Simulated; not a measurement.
# CHGeSi (doublet): trial inputs and their diagnosis

3 inputs are run for CHGeSi (doublet) as typed; the log has to tell whether the result can be used and what must change.

Program: an electronic-structure code, Gaussian basis. Level of theory: the settings change from run to run. These are calculated values, not measurements.

27 further runs of the same task are left out: 15 that didn't finish, 12 set aside as unsound or not needed. Runs told in other sessions of the task aren't counted.

## 1. What is computed

The geometry is a PBE0/def2-TZVP stationary point (not a proven minimum) of the parent state, kept for this charge and spin. No spin-orbit coupling is included. The filled d shell of Ge may be among the frozen orbitals whatever the setting's name suggests.

4 atoms, charge 0, spin multiplicity 2.

Atoms are counted from 1 here; the program's logs count them from 0.

Bond lengths: C1–Ge2 1.904 Å, Ge2–Si3 2.327 Å, Si3–H4 1.543 Å. Angles: C1–Ge2–Si3 165.2°, Ge2–Si3–H4 77.6°.

## 2. Attempt 1

in.yaml reads:

```yaml
crystal:
  periodic: [false, false, false]
  atoms:
    - {symbol: C, position_ang: [0.000000, -0.214501, 2.273453]}
    - {symbol: Ge, position_ang: [0.000000, 0.078542, 0.391845]}
    - {symbol: Si, position_ang: [0.000000, -0.160665, -1.922927]}
    - {symbol: H, position_ang: [0.000000, 1.372452, -1.749119]}
basis:
  gaussian: {orbitals: STO-3G}
magnetization: {spin_polarized: false, initial_magnetization: 1}
hamiltonian: {xc: {name: r2SCAN}}
correlation: {method: mp4, electrons: outside_noble_gas}
scf: {lower_state_search: off}
```

On the command line:

```console
dft run in.yaml --threads 1 --pin off --events-out ev --progress --plain --max-ram 2393MiB
```

The program printed:

```text
Error: YAML parse error: error: line 12 column 23: unknown variant `mp4`, expected one of mp2, rpa, ccsd, ccsd_t, bccd, bccd_t, ccsdt, ccsdt_q, ccsdt_q_b, ccsdtq, fci, sc_nevpt2, fic_nevpt4_sd, fic_mrcisd_q, fic_mrcisd_q_relaxed
  --> <input>:12:23
   |
10 | magnetization: {spin_polarized: false, initial_magnetization: 1}
11 | hamiltonian: {xc: {name: r2SCAN}}
12 | correlation: {method: mp4, electrons: outside_noble_gas}
   |                       ^ unknown variant `mp4`, expected one of mp2, rpa, ccsd, ccsd_t, bccd, bccd_t, ccsdt, ccsdt_q, ccsdt_q_b, ccsdtq, fci, sc_nevpt2, fic_nevpt4_sd, fic_mrcisd_q, fic_mrcisd_q_relaxed
13 | scf: {lower_state_search: off}
   |
```

Run time: 0.03 s. Hardware: 1 thread of Arm Neoverse V1, shared host.

**Diagnosis.** The run was refused. The method's name isn't one that the program knows. To mend it, name one from the list in the message.

## 3. Attempt 2

in.yaml reads:

```yaml
crystal:
  periodic: [false, false, false]
  atoms:
    - {symbol: C, position_ang: [0.000000, -0.214501, 2.273453]}
    - {symbol: Ge, position_ang: [0.000000, 0.078542, 0.391845]}
    - {symbol: Si, position_ang: [0.000000, -0.160665, -1.922927]}
    - {symbol: H, position_ang: [0.000000, 1.372452, -1.749119]}
basis:
  gaussian: {orbitals: cc-pVDZ}
magnetization: {spin_polarized: false, initial_magnetization: 1}
hamiltonian: {xc: pbe0}
correlation: {active_space: {window: {electrons: 3, orbitals: 3}}}
accuracy: high
```

Same command.

The program printed:

```text
Error: invalid value for `correlation.active_space`: it starts from restricted Hartree–Fock orbitals; set hamiltonian.xc: hf without magnetization.spin_polarized
```

Run time: 0.03 s. Hardware: 1 thread of Arm Neoverse V1, shared host.

**Diagnosis.** The run was refused. An active space is asked on a functional's orbitals. Cure: start from Hartree-Fock.

## 4. Attempt 3

in.yaml reads:

```yaml
crystal:
  periodic: [false, false, false]
  atoms:
    - {symbol: C, position_ang: [0.000000, -0.214501, 2.273453]}
    - {symbol: Ge, position_ang: [0.000000, 0.078542, 0.391845]}
    - {symbol: Si, position_ang: [0.000000, -0.160665, -1.922927]}
    - {symbol: H, position_ang: [0.000000, 1.372452, -1.749119]}
basis:
  gaussian: {orbitals: 6-31G}
magnetization: {spin_polarized: false, initial_magnetization: 9}
correlation: {method: bccd_t, electrons: outside_noble_gas}
output: {forces: true}
```

Launched as before.

The program printed, cut to the lines that bear on the results:

```text
Functional definition: HF
  name "HF"
  cite "Fock, Z. Phys. 61, 126 (1930) doi:10.1007/BF01340294"
  parent pbe
[...]
549 factors; integrals over basis functions are off by at most 2.3e-4 eV
[...]
mean field -65356.94444161 eV, -2401.8234077011 hartree, gradient 3.8e-6 eV, S^2 24.750000; 1 other end points of the search recorded, 0 dependent functions left out
[...]
determinant -65356.94444161 eV, -2401.8234077011 hartree, with singles and doubles -65359.44362954 eV, -2401.9152511634 hartree
determinant -65355.32266868 eV, -2401.7638086452 hartree, with singles and doubles -65357.94342191 eV, -2401.8601195501 hartree
20 core orbitals not correlated: weight in the atoms' cores, before any rotation towards them, 0.996 or more for the frozen orbitals, at most 0.002 for the correlated occupied ones
reference -65356.94444161 eV, -2401.8234077011 hartree; 11, 2 occupied and 22, 31 virtual orbitals, 549 factors
second order -1.75596032 eV of doubles, -0.08427395 eV of singles
cycle   1  -2.50147638 eV  change   -2.3e-3 eV  update   5.5e-3
[...]
cycle  13  -2.49898779 eV  change   -2.6e-7 eV  update   6.3e-7
perturbative correction -0.03865457 eV, -0.0014205291 hartree
[...]
Total energy: -65359.48208397 eV, -2401.9166643376 hartree
Atom 0 at     0.000000    -0.214501     2.273453 Å, force    -0.000001    -0.216488     3.942790 eV/Å
Atom 1 at     0.000000     0.078542     0.391845 Å, force     0.000001     0.784093     3.594252 eV/Å
Atom 2 at     0.000000    -0.160665    -1.922927 Å, force    -0.000000    -0.934185    -7.747555 eV/Å
Atom 3 at     0.000000     1.372452    -1.749119 Å, force     0.000000     0.366580     0.210512 eV/Å
Dipole moment:    -0.000000     0.061266    -0.607468 e Å
```

Wall time 7.5 s (1 thread of Arm Neoverse V1, shared host).

Diagnosis: The run converged, which proves nothing about the input. Far too many unpaired electrons are asked for. Its energy belongs to the state of multiplicity 10, not to the doublet that was meant. Cure: set initial_magnetization to that of the wanted state.

## 5. How the runs ended

| attempt | level | ended | cause | time |
| --- | --- | --- | --- | --- |
| 1 | 'mp4'/STO-3G | refused | the method's name isn't one that the program knows | 0.03 s |
| 2 | CASSCF(3,3)/cc-pVDZ | refused | an active space is asked on a functional's orbitals | 0.03 s |
| 3 | BCCD(T) on ROHF/6-31G | converged | far too many unpaired electrons are asked for | 7.5 s |

2 refused, 1 converged. The input that converges on a wrong geometry or spin is the dangerous one: no error points at it, so geometry and ⟨S²⟩ have to be checked.
